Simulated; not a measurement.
# NaCl: Na vacancy

Aim: make a Na vacancy in a supercell of 32 atoms of NaCl, relax it, in the charges 0, -1, and find its formation energy, moment and surroundings.

Program: an electronic-structure code. Level of theory: DFT PBE, scalar-relativistic, plane waves, PAW. These are calculated values, not measurements.

4 further runs of the same task are left out: 2 that didn't finish, 2 set aside as unsound or not needed.

## (1) The structure to begin with

Symmetry: Fm-3m, No. 225, cubic system. Conventional cell: a = 5.692 Å, b = 5.692 Å, c = 5.692 Å, α = 90.00°, β = 90.00°, γ = 90.00°. Na (site symmetry m-3m) is surrounded by 6 Cl at 2.85 Å. Cl (site symmetry m-3m) is surrounded by 6 Na at 2.85 Å.

Structure file:

```xyz
2
Lattice="0.0000 2.8462 2.8462 2.8462 0.0000 2.8462 2.8462 2.8462 0.0000" Properties=species:S:1:pos:R:3 pbc="T T T"
Na    0.0000    0.0000    0.0000
Cl    2.8462    2.8462    2.8462
```

It goes back to an entry of the Materials Project.

It is the result of an earlier relaxation at this level (volume 23.06 Å³/atom; gap on the mesh: 5.00 eV).

The host's static dielectric tensor, from an earlier linear-response run, has a mean of 6.54.

The perfect supercell (rows 1 -3 1; -3 1 1; 1 1 -3 in vectors of this cell) comes from an earlier run at this level (32 atoms, E(σ→0) -41112.8803 eV, gap 5.74 eV on its own mesh).

## (2) Setting up the defect

The atom at (0.000, 0.250, 0.750) of the supercell is taken out. The other atoms start on their ideal sites. Its neighbours are 6 Cl at 2.85 Å.

## (3) Charge state 0

The input, input.yaml:

```yaml
crystal:
  lattice:
    - [-5.6923955023, 5.6923955023, -5.6923955023]
    - [5.6923955023, -5.6923955023, -5.6923955023]
    - [-5.6923955023, -5.6923955023, 5.6923955023]
  atoms:
    - { symbol: Na, position: [0.75, 0.25, 1.0] }
    - { symbol: Na, position: [0.5, 0.25, 0.25] }
    - { symbol: Na, position: [0.25, 0.0, 0.75] }
    - { symbol: Na, position: [0.25, 0.25, 0.5] }
    - { symbol: Na, position: [1.0, 1.0, 1.0] }
    - { symbol: Na, position: [0.75, 0.0, 0.25] }
    - { symbol: Na, position: [0.5, 0.75, 0.75] }
    - { symbol: Na, position: [0.5, 0.0, 0.5] }
    - { symbol: Na, position: [0.25, 0.75, 1.0] }
    - { symbol: Na, position: [0.0, 0.75, 0.25] }
    - { symbol: Na, position: [0.75, 0.5, 0.75] }
    - { symbol: Na, position: [0.75, 0.75, 0.5] }
    - { symbol: Na, position: [0.5, 0.5, 1.0] }
    - { symbol: Na, position: [0.25, 0.5, 0.25] }
    - { symbol: Na, position: [0.0, 0.5, 0.5] }
    - { symbol: Cl, position: [0.75, 0.25, 0.5], spin: 0.167 }
    - { symbol: Cl, position: [0.5, 0.25, 0.75] }
    - { symbol: Cl, position: [0.25, 0.25, 0.0], spin: 0.167 }
    - { symbol: Cl, position: [0.0, 0.0, 0.5], spin: 0.167 }
    - { symbol: Cl, position: [0.0, 0.25, 0.25] }
    - { symbol: Cl, position: [0.75, 0.0, 0.75], spin: 0.167 }
    - { symbol: Cl, position: [0.5, 0.0, 0.0] }
    - { symbol: Cl, position: [0.25, 0.75, 0.5] }
    - { symbol: Cl, position: [0.25, 0.0, 0.25] }
    - { symbol: Cl, position: [0.0, 0.75, 0.75] }
    - { symbol: Cl, position: [0.75, 0.75, 0.0] }
    - { symbol: Cl, position: [0.5, 0.5, 0.5] }
    - { symbol: Cl, position: [0.5, 0.75, 0.25] }
    - { symbol: Cl, position: [0.25, 0.5, 0.75], spin: 0.167 }
    - { symbol: Cl, position: [0.0, 0.5, 0.0], spin: 0.167 }
    - { symbol: Cl, position: [0.75, 0.5, 0.25] }
  host:
    lattice:
      - [0.0, 2.8461977512, 2.8461977512]
      - [2.8461977512, 0.0, 2.8461977512]
      - [2.8461977512, 2.8461977512, 0.0]
    atoms:
      - { symbol: Na, position: [0.0, 0.0, 0.0] }
      - { symbol: Cl, position: [0.5, 0.5, 0.5] }
basis:
  ecutwfc: 420
  xc_grid: 2
kpoints:
  mp_grid: { grid: [2, 2, 2], shift: [0.5, 0.5, 0.5] }
hamiltonian:
  xc: pbe
scf:
  occupations: { method: gaussian, width: 0.01 }
output:
  forces: true
  stress: false
  eigenvalues: true
  populations: true
  charged_corrections:
    defect_position: [0.0, 0.25, 0.75]
    epsilon: [[6.5369, 0.0, 0.0], [0.0, 6.5369, 0.0], [0.0, 0.0, 6.5369]]
magnetization:
  spin_polarized: true
relax:
  adjacent_minimum: "off"
  f_tol: 0.025
  max_steps: 45
```

Launch:

```
dft run input.yaml --threads 4 --pin off --max-ram 6144MiB --backend cpu --events-out ev --progress --plain --runs-dir out
```

Standard output, shortened:

```text
Warning: RAYON_NUM_THREADS=4 ignored (pool sized by the plan → 4); use --threads N
[...]
Pseudopotentials: kind: paw
Pseudopotential: Na, paw, valence charge 9, recommended cutoff 420 eV (normal), Na.paw
Pseudopotential: Cl, paw, valence charge 7, recommended cutoff 420 eV (normal), Cl.paw
Functional definition: PBE
[...]
Crystal: 31 atoms, lattice volume = 737.811 Å³
Basis set: ecut = 420 eV, 14363 PW (Γ), exchange–correlation on 144×144×144 points (8 copies of the dense FFT grid, shifted against one another)
Bands: 156, of which v1, the nominal top of the filled ones, is band 124 counted from 1 (123 counted from 0)
Symmetry: 48 space group operations
[...]
relax step   1: F+E_penalty+E_count = -39621.42923181 eV  Δ(F+E_penalty+E_count) = +0.000e0 eV  max|allowed force component| = 1.793e-1 eV/Å  Δτ_max = 0.0000 Å  (14 SCF iters, dr2 threshold 1.56e-5 eV, accepted)
[...]
relax step   2: F+E_penalty+E_count = -39621.51141847 eV  Δ(F+E_penalty+E_count) = -8.219e-2 eV  max|allowed force component| = 3.352e-2 eV/Å  Δτ_max = 0.0770 Å  (8 SCF iters, dr2 threshold 2.01e-6 eV, accepted)
[...]
relax step   3: F+E_penalty+E_count = -39621.51866865 eV  Δ(F+E_penalty+E_count) = -7.250e-3 eV  max|allowed force component| = 2.407e-3 eV/Å  Δτ_max = 0.0202 Å  (8 SCF iters, accepted)
SCF converged after 8 iterations
Magnetization: 1.0000 μB (124.0000 up, 123.0000 down)
Absolute magnetization: 1.0207 μB (∫|ρ↑−ρ↓|, with the PAW one-centre terms)
Spin contamination: 0.0003 ħ² per cell (⟨S²⟩ above its minimum at these occupations)
```

## (4) The output, continued: Na vacancy (site a), charge +0, atoms relaxed at the host's cell

Output, continued:

```text
Per-site moments (μB) at R_I (Å): [(-5.899653285512147e-5, 1.1598537043824733), (0.0012172955477319422, 1.135812830504859), (-5.8996532854963525e-5, 1.1598537043824735), (-5.8996532855167334e-5, 1.1598537043824737), (-5.8996532854922935e-5, 1.1598537043824737), (-5.899653285494433e-5, 1.1598537043824733), (0.0012172955477319735, 1.1358128305048587), (-5.8996532854980214e-5, 1.1598537043824728), (-5.899653285503153e-5, 1.1598537043824733), (0.0012172955477320554, 1.1358128305048587), (-5.8996532855008146e-5, 1.1598537043824735), (-5.89965328549779e-5, 1.159853704382474), (-5.899653285502352e-5, 1.1598537043824737), (-5.89965328549994e-5, 1.1598537043824733), (-5.8996532854976914e-5, 1.1598537043824733), (0.0825718821220713, 1.1358128305048591), (0.02120483354939573, 1.1742597689454048), (0.08257188212207124, 1.135812830504859), (0.08257188212207163, 1.1358128305048587), (0.02120483354939585, 1.174259768945405), (0.08257188212207144, 1.1358128305048591), (0.04708325749796997, 1.1740565723493752), (0.0470832574979698, 1.1740565723493748), (0.047083257497969995, 1.174056572349375), (0.021204833549395907, 1.1742597689454048), (0.047083257497969884, 1.1740565723493752), (0.047083257497969905, 1.1740565723493748), (0.021204833549395934, 1.1742597689454046), (0.08257188212207141, 1.1358128305048587), (0.08257188212207142, 1.1358128305048594), (0.04708325749796992, 1.1740565723493748)]
Free energy (F): -39621.518669 eV
Harris-Foulkes:  -39621.518669 eV  (|F-HF|=8.44e-10)
Internal energy: -39621.514063 eV  (E = F + TS)
E sigma→0 (E₀):  -39621.516366 eV
Entropy (-TS):   -0.004605 eV (-0.149 meV/atom)
Fermi energy:    0.584472 eV
--- Per-component energies (eV) ---
  E_band       = -3659.646543
  E_kinetic    = 4400.408286
  E_local      = -24045.776818  (includes V_loc(G=0)·N_el)
  E_nonlocal   = 2181.722874
  E_hartree    = 8534.489560
  E_xc         = -2309.068622
  E_vxc        = -2716.682911  (∫ρ·V_xc dr)
  E_paw        = -14496.950672  (= ΣΔE_a)
  E_vpaw       = -548.297692  (= ΣTr[D̂ρ^β])
  E_aug_tail   = 0.000977  (compensation charges beyond the density's cutoff)
  E_ewald      = -13886.339648
  E_smearing   = -0.004605  (= −TS)
  E_closure    = -0.000000  (closes the sum)
  Σ components = -39621.518669   (vs F -39621.518669, Δ=0.00e0)
--- Forces (eV/Å), atoms counted from 1 ---
  atom   1  Na    -0.00000000     0.00240732    -0.00240732
  atom   2  Na     0.00000000     0.00000000     0.00000000
  atom   3  Na     0.00240732    -0.00240732     0.00000000
  atom   4  Na    -0.00000000    -0.00240732     0.00240732
  atom   5  Na     0.00240732    -0.00000000    -0.00240732
  atom   6  Na    -0.00240732    -0.00240732    -0.00000000
  atom   7  Na     0.00000000     0.00000000    -0.00000000
  atom   8  Na    -0.00240732    -0.00000000    -0.00240732
  atom   9  Na    -0.00000000     0.00240732     0.00240732
  atom  10  Na     0.00000000     0.00000000    -0.00000000
  atom  11  Na    -0.00240732     0.00240732     0.00000000
  atom  12  Na     0.00000000    -0.00240732    -0.00240732
  atom  13  Na     0.00240732     0.00000000     0.00240732
  atom  14  Na     0.00240732     0.00240732     0.00000000
  atom  15  Na    -0.00240732    -0.00000000     0.00240732
  atom  16  Cl    -0.00116190     0.00000000    -0.00000000
  atom  17  Cl     0.00000000    -0.00000000     0.00000000
  atom  18  Cl     0.00116190    -0.00000000     0.00000000
  atom  19  Cl    -0.00000000    -0.00116190    -0.00000000
  atom  20  Cl    -0.00000000     0.00000000    -0.00000000
  atom  21  Cl    -0.00000000     0.00000000    -0.00116190
  atom  22  Cl     0.00000000     0.00000000     0.00000000
  atom  23  Cl     0.00000000     0.00000000     0.00000000
  atom  24  Cl     0.00000000     0.00000000    -0.00000000
  atom  25  Cl     0.00000000     0.00000000     0.00000000
  atom  26  Cl     0.00000000    -0.00000000    -0.00000000
  atom  27  Cl    -0.00000000     0.00000000     0.00000000
  atom  28  Cl    -0.00000000     0.00000000    -0.00000000
  atom  29  Cl     0.00000000     0.00000000     0.00116190
  atom  30  Cl     0.00000000     0.00116190     0.00000000
  atom  31  Cl    -0.00000000    -0.00000000    -0.00000000
  max |Σ_I F_I| component: 3.25e-18 eV/Å
--- Band table (eV) ---
  k-point 0 ↑: bands = ["-48.3484", "-48.3484", "-48.3484", "-48.3484", "-48.3481", "-48.3481", "-48.3481", "-48.3480", "-48.3480", "-48.3480", "-48.3480", "-48.3480", "-48.2199", "-48.2199", "-48.2199", "-20.2799", "-20.2793", "-20.2793", "-20.2793", "-20.2724", "-20.2724", "-20.2713", "-20.2713", "-20.2713", "-20.2710", "-20.2710", "-20.2710", "-20.2702", "-20.2699", "-20.2699", "-20.2699", "-20.2675", "-20.2675", "-20.2675", "-20.2666", "-20.2666", "-20.2665", "-20.2665", "-20.2665", "-20.2623", "-20.2623", "-20.2623", "-20.2619", "-20.2612", "-20.2612", "-20.2612", "-20.2612", "-20.2612", "-20.2612", "-20.2611", "-20.2611", "-20.1441", "-20.1441", "-20.1441", "-20.1439", "-20.1439", "-20.1439", "-20.1390", "-20.1385", "-20.1385", "-11.9023", "-11.9023", "-11.9023", "-11.8359", "-11.7367", "-11.7367", "-11.7367", "-11.7361", "-11.7361", "-11.7361", "-11.6734", "-11.6481", "-11.6481", "-11.6481", "-11.6408", "-11.6408", "-0.9435", "-0.9435", "-0.9435", "-0.9296", "-0.9296", "-0.8918", "-0.8918", "-0.8918", "-0.8441", "-0.8441", "-0.8441", "-0.7426", "-0.4499", "-0.4499", "-0.4499", "-0.3533", "-0.1718", "-0.1718", "-0.1718", "-0.1584", "-0.1584", "-0.1584", "-0.1311", "-0.1311", "-0.0562", "-0.0182", "-0.0182", "-0.0182", "0.1360", "0.1532", "0.1532", "0.1532", "0.1901", "0.1901", "0.2039", "0.2039", "0.2039", "0.2335", "0.2335", "0.2335", "0.4465", "0.4465", "0.4465", "0.4911", "0.4911", "0.4911", "0.5083", "0.5083", "7.1446", "7.1446", "7.1446", "7.2882", "8.6978", "8.6978", "8.6978", "8.7827", "8.7827", "8.8056", "8.8056", "8.8056", "8.8584", "8.8584", "8.8584", "9.0092", "9.7891", "9.7891", "9.8142", "9.8142", "9.8142", "9.8501", "9.8501", "9.8501", "9.8860", "9.8860", "9.8860", "10.1654", "10.5949", "10.5949", "10.5949", "10.6609"]
[... 3 lines left out ...]
--- Relaxed structure (3 steps of the walk, 3 accepted, 0 SCFs on fresh bases) ---
  F+E_penalty+E_count = -39621.51866865 eV   max|allowed force component| = 2.407e-3 eV/Å
  atoms:
    - { symbol: Na, position: [0.7532890653391491, 0.25000000000000006, 0.9967109346608508] }
    - { symbol: Na, position: [0.49999999999999994, 0.24999999999999994, 0.25] }
    - { symbol: Na, position: [0.24671093466085087, 0.003289065339149133, 0.7499999999999999] }
    - { symbol: Na, position: [0.24671093466085087, 0.25, 0.5032890653391491] }
    - { symbol: Na, position: [1.0, 1.0032890653391493, 0.9967109346608508] }
    - { symbol: Na, position: [0.7532890653391491, 0.0032890653391491054, 0.2565781306782984] }
    - { symbol: Na, position: [0.5, 0.7499999999999999, 0.7499999999999999] }
    - { symbol: Na, position: [0.5065781306782984, 0.0032890653391491375, 0.5032890653391492] }
    - { symbol: Na, position: [0.24671093466085092, 0.7434218693217016, 0.9967109346608509] }
    - { symbol: Na, position: [0.0, 0.75, 0.25000000000000006] }
    - { symbol: Na, position: [0.7532890653391491, 0.49671093466085087, 0.75] }
    - { symbol: Na, position: [0.7532890653391491, 0.7565781306782982, 0.5032890653391491] }
    - { symbol: Na, position: [0.4934218693217017, 0.49671093466085087, 0.9967109346608508] }
    - { symbol: Na, position: [0.2467109346608508, 0.4967109346608508, 0.24342186932170173] }
    - { symbol: Na, position: [0.0, 0.49671093466085087, 0.5032890653391492] }
    - { symbol: Cl, position: [0.7418564950903543, 0.25000000000000006, 0.49185649509035434] }
    - { symbol: Cl, position: [0.5, 0.24999999999999994, 0.75] }
    - { symbol: Cl, position: [0.25814350490964577, 0.25, 0.008143504909645756] }
    - { symbol: Cl, position: [0.0, -0.008143504909645771, 0.49185649509035423] }
    - { symbol: Cl, position: [9.62964972193618e-35, 0.25, 0.25] }
    - { symbol: Cl, position: [0.7418564950903541, -0.008143504909645754, 0.7499999999999999] }
    - { symbol: Cl, position: [0.5, 0.0, 0.0] }
    - { symbol: Cl, position: [0.25000000000000006, 0.75, 0.5] }
    - { symbol: Cl, position: [0.25, -1.9660904370784833e-20, 0.25] }
    - { symbol: Cl, position: [9.62964972193618e-35, 0.7499999999999999, 0.7499999999999999] }
    - { symbol: Cl, position: [0.7499999999999999, 0.7499999999999999, 1.3762633059549475e-19] }
    - { symbol: Cl, position: [0.5, 0.5, 0.5] }
    - { symbol: Cl, position: [0.5, 0.75, 0.24999999999999997] }
    - { symbol: Cl, position: [0.2581435049096457, 0.5081435049096458, 0.75] }
    - { symbol: Cl, position: [0.0, 0.5081435049096457, 0.008143504909645716] }
    - { symbol: Cl, position: [0.75, 0.5, 0.24999999999999997] }
--- Löwdin populations: 31 sites ---
  site symbol       q [e]    m [muB]
     0     Na      8.2950    -0.0010
     1     Na      8.3061    -0.0015
     2     Na      8.2950    -0.0010
     3     Na      8.2950    -0.0010
     4     Na      8.2950    -0.0010
     5     Na      8.2950    -0.0010
     6     Na      8.3061    -0.0015
     7     Na      8.2950    -0.0010
     8     Na      8.2950    -0.0010
     9     Na      8.3061    -0.0015
    10     Na      8.2950    -0.0010
    11     Na      8.2950    -0.0010
    12     Na      8.2950    -0.0010
    13     Na      8.2950    -0.0010
    14     Na      8.2950    -0.0010
    15     Cl      7.6022     0.1002
    16     Cl      7.6500     0.0243
    17     Cl      7.6022     0.1002
    18     Cl      7.6022     0.1002
    19     Cl      7.6500     0.0243
    20     Cl      7.6022     0.1002
    21     Cl      7.6311     0.0539
    22     Cl      7.6311     0.0539
    23     Cl      7.6311     0.0539
    24     Cl      7.6500     0.0243
    25     Cl      7.6311     0.0539
    26     Cl      7.6311     0.0539
    27     Cl      7.6500     0.0243
    28     Cl      7.6022     0.1002
    29     Cl      7.6022     0.1002
    30     Cl      7.6311     0.0539
  spilling = 0.002191 (of n_electrons = 247.000000)
```

It took 47 s on 4 threads of Arm Neoverse V2, shared host; peak memory 2.2 GiB.

The steps of the relaxation:

```csv
step,energy from step 1 (eV/cell),largest force component (eV/Å)
1,0.0000,0.1793
2,-0.0822,0.0335
3,-0.0894,0.0024
```

Step 1 is the start.

The largest move, 0.09 Å, is shared by several atoms, Cl18 among them.

Total moment 1.00 μB. The largest moments inside atomic spheres (μB): Cl19 (0.08), Cl21 (0.08), Cl30 (0.08), Cl29 (0.08), Cl16 (0.08), Cl18 (0.08).

## (5) Charge 0, second spin start

From the relaxed positions the run starts again with a total moment of 3 μB; the lower of the two states is kept.

The input, input.yaml:

```yaml
crystal:
  lattice:
    - [-5.6923955023, 5.6923955023, -5.6923955023]
    - [5.6923955023, -5.6923955023, -5.6923955023]
    - [-5.6923955023, -5.6923955023, 5.6923955023]
  atoms:
    - { symbol: Na, position: [0.7532890653, 0.25, 0.9967109347] }
    - { symbol: Na, position: [0.5, 0.25, 0.25] }
    - { symbol: Na, position: [0.2467109347, 0.0032890653, 0.75] }
    - { symbol: Na, position: [0.2467109347, 0.25, 0.5032890653] }
    - { symbol: Na, position: [1.0, 1.0032890653, 0.9967109347] }
    - { symbol: Na, position: [0.7532890653, 0.0032890653, 0.2565781307] }
    - { symbol: Na, position: [0.5, 0.75, 0.75] }
    - { symbol: Na, position: [0.5065781307, 0.0032890653, 0.5032890653] }
    - { symbol: Na, position: [0.2467109347, 0.7434218693, 0.9967109347] }
    - { symbol: Na, position: [0.0, 0.75, 0.25] }
    - { symbol: Na, position: [0.7532890653, 0.4967109347, 0.75] }
    - { symbol: Na, position: [0.7532890653, 0.7565781307, 0.5032890653] }
    - { symbol: Na, position: [0.4934218693, 0.4967109347, 0.9967109347] }
    - { symbol: Na, position: [0.2467109347, 0.4967109347, 0.2434218693] }
    - { symbol: Na, position: [0.0, 0.4967109347, 0.5032890653] }
    - { symbol: Cl, position: [0.7418564951, 0.25, 0.4918564951], spin: 0.5 }
    - { symbol: Cl, position: [0.5, 0.25, 0.75] }
    - { symbol: Cl, position: [0.2581435049, 0.25, 0.0081435049], spin: 0.5 }
    - { symbol: Cl, position: [0.0, -0.0081435049, 0.4918564951], spin: 0.5 }
    - { symbol: Cl, position: [0.0, 0.25, 0.25] }
    - { symbol: Cl, position: [0.7418564951, -0.0081435049, 0.75], spin: 0.5 }
    - { symbol: Cl, position: [0.5, 0.0, 0.0] }
    - { symbol: Cl, position: [0.25, 0.75, 0.5] }
    - { symbol: Cl, position: [0.25, 0.0, 0.25] }
    - { symbol: Cl, position: [0.0, 0.75, 0.75] }
    - { symbol: Cl, position: [0.75, 0.75, 0.0] }
    - { symbol: Cl, position: [0.5, 0.5, 0.5] }
    - { symbol: Cl, position: [0.5, 0.75, 0.25] }
    - { symbol: Cl, position: [0.2581435049, 0.5081435049, 0.75], spin: 0.5 }
    - { symbol: Cl, position: [0.0, 0.5081435049, 0.0081435049], spin: 0.5 }
    - { symbol: Cl, position: [0.75, 0.5, 0.25] }
  host:
    lattice:
      - [0.0, 2.8461977512, 2.8461977512]
      - [2.8461977512, 0.0, 2.8461977512]
      - [2.8461977512, 2.8461977512, 0.0]
    atoms:
      - { symbol: Na, position: [0.0, 0.0, 0.0] }
      - { symbol: Cl, position: [0.5, 0.5, 0.5] }
basis:
  ecutwfc: 420
  xc_grid: 2
kpoints:
  mp_grid: { grid: [2, 2, 2], shift: [0.5, 0.5, 0.5] }
hamiltonian:
  xc: pbe
scf:
  occupations: { method: gaussian, width: 0.01 }
output:
  forces: true
  stress: false
  eigenvalues: true
  populations: true
  charged_corrections:
    defect_position: [0.0, 0.25, 0.75]
    epsilon: [[6.5369, 0.0, 0.0], [0.0, 6.5369, 0.0], [0.0, 0.0, 6.5369]]
  write_density: true
  write_potential: true
  elf: true
  volumetric_format: npy
magnetization:
  spin_polarized: true
relax:
  adjacent_minimum: "off"
  f_tol: 0.025
  max_steps: 45
```

Launch:

```
dft run input.yaml --threads 4 --pin off --max-ram 6144MiB --backend cpu --events-out ev --progress --plain --runs-dir out
```

Standard output, shortened:

```text
Warning: RAYON_NUM_THREADS=4 ignored (pool sized by the plan → 4); use --threads N
[...]
[... 4 set-up lines as earlier in the session ...]
[...]
Crystal: 31 atoms, lattice volume = 737.811 Å³
[...]
Fermi energy:    0.584475 eV
[...]
--- Forces (eV/Å), atoms counted from 1 ---
  atom   1  Na    -0.00000000     0.00240172    -0.00240172
  atom   2  Na     0.00000000    -0.00000000     0.00000000
  atom   3  Na     0.00240172    -0.00240172     0.00000000
  atom   4  Na    -0.00000000    -0.00240172     0.00240172
  atom   5  Na     0.00240172     0.00000000    -0.00240172
  atom   6  Na    -0.00240172    -0.00240172     0.00000000
  atom   7  Na     0.00000000     0.00000000     0.00000000
  atom   8  Na    -0.00240172    -0.00000000    -0.00240172
[...]
```

(Part 1 of 3 ends here.)
